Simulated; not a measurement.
# La3N: from a guess to a relaxed structure, part 2 of 2

Where does this trial cell of La3N go when cell and atoms are let free?

DFT PBE, scalar-relativistic, plane waves, PAW.

## 4. Variant: mp_grid.grid [10, 10, 10], chi_scale 0.1, n_extra_bands 8

The input, input.yaml:

```yaml
crystal:
  lattice:
    - [0.0, 3.5944657808, 3.5944657808]
    - [3.5944657808, 0.0, 3.5944657808]
    - [3.5944657808, 3.5944657808, 0.0]
  atoms:
    - { symbol: La, position: [0.75, 0.75, 0.75] }
    - { symbol: La, position: [0.25, 0.25, 0.25] }
    - { symbol: La, position: [0.0, 0.0, 0.0] }
    - { symbol: "N", position: [0.5, 0.5, 0.5] }
basis:
  ecutwfc: 420
kpoints:
  mp_grid: { grid: [10, 10, 10] }
hamiltonian:
  xc: pbe
scf:
  occupations: { method: gaussian, width: 0.1 }
  initial_density: { chi_scale: 0.1 }
  n_extra_bands: 8
output:
  forces: true
  eigenvalues: true
  stress: true
```

Command:

```
dft run input.yaml --threads 1 --pin off --max-ram 2560MiB --backend cpu --events-out ev --progress --plain --runs-dir out
```

The log of the run (excerpt; [...] marks lines left out):

```text
Warning: RAYON_NUM_THREADS=1 ignored (pool sized by the plan → 1); use --threads N
scf.n_extra_bands = 8 over 19 filled bands (N_el = 38.0): the run solves 27 bands
[...]
Pseudopotentials: kind: paw
Pseudopotential: La, paw, valence charge 11, recommended cutoff 420 eV (normal), La.paw
Pseudopotential: N, paw, valence charge 5, recommended cutoff 420 eV (normal), N.paw
Functional definition: PBE
[...]
Crystal: 4 atoms, lattice volume = 92.882 Å³
Basis set: ecut = 420 eV, 1837 PW (Γ), exchange–correlation on 72×72×72 points (8 copies of the dense FFT grid, shifted against one another)
Bands: 27, of which v1, the nominal top of the filled ones, is band 19 counted from 1 (18 counted from 0)
Symmetry: 48 space group operations
Space group: Fm-3m (ITA 225), of the structure as read, at distance tolerance 4.5e-5 Å
k-points: 47 of 1000
[...]
SCF iter   1: F=—  HF=-19138.620988 eV  |F-HF|=—  |Δ(HF+E_count)|=         —  Δρ=1.74e-1  dr2=6.12e1  ethr=3.10e-3  ⟨swp⟩=4.8  Hψ=5935  notcnv=0
[...]
SCF iter   9: F=-19131.328789 eV  HF=-19131.328789 eV  |F-HF|=3.90e-9  |Δ(HF+E_count)|=   2.17e-8  Δρ=2.54e-6  dr2=7.27e-9  ethr=2.63e-10  ⟨swp⟩=16.3  Hψ=9420  notcnv=0
[...]
SCF converged after 9 iterations
Free energy (F): -19131.328789 eV
[...]
E sigma→0 (E₀):  -19131.312441 eV
Entropy (-TS):   -0.032695 eV (-8.174 meV/atom)
Fermi energy:    14.209143 eV
[...]
--- Forces (eV/Å), atoms counted from 1 ---
  atom   1  La    -0.00000000     0.00000000    -0.00000000
  atom   2  La     0.00000000     0.00000000    -0.00000000
  atom   3  La    -0.00000000    -0.00000000    -0.00000000
  atom   4  N      0.00000000     0.00000000    -0.00000000
[...]
--- Stress (GPa, compression-positive) ---
        0.096073      -0.000000       0.000000
       -0.000000       0.096073      -0.000000
       -0.000000      -0.000000       0.096073
  P = ⅓ Tr σ = 0.0961 GPa (0.961 kbar)
--- Band table (eV; the first three rows and the last of 47) ---
[... band rows left out ...]
[...]
```

It took 8.1 s on 1 thread of Arm Neoverse V2, shared host; peak memory 0.38 GiB.

| run | ending | energy change | pressure (GPa) | gap (eV) | force (eV/Å) | cycles | time |
| --- | --- | --- | --- | --- | --- | --- | --- |
| step 3 | converged | 0 | 0.0 | 0.00 | 0.00 | - | 49 s |
| variant | converged | +0.6 meV/atom | 0.1 | 0.00 | 0.00 | 9 | 8.1 s |

Changing the k-point mesh, start and band count moves the energy by +0.6 meV/atom. The energy is not variational in the mesh, so the sign tells nothing.

## 5. What came out

This closing draws on all 2 parts. Changes of volume or cell count from the first structure of part 1.

| quantity | value |
| --- | --- |
| symmetry at the end (tolerance 0.05 Å) | space group Fm-3m (No. 225) |
| conventional cell | a = 7.189 Å, b = 7.189 Å, c = 7.189 Å, α = 90.00°, β = 90.00°, γ = 90.00° |
| volume | 23.22 Å³/atom |
| energy over the elements (uncorrected; H, N, O, F and Cl as molecules) | +0.75 eV/atom |
| gap on the mesh | none (metal) |

What this shows: The space group Fm-3m (No. 225) is kept, and the volume per atom grows by 3.1 % from the first guess. With a positive formation energy it can't be a ground state. No finished test with a distortion of lower symmetry is shown, so the end may be a saddle point. Spin-orbit coupling is left out for La.
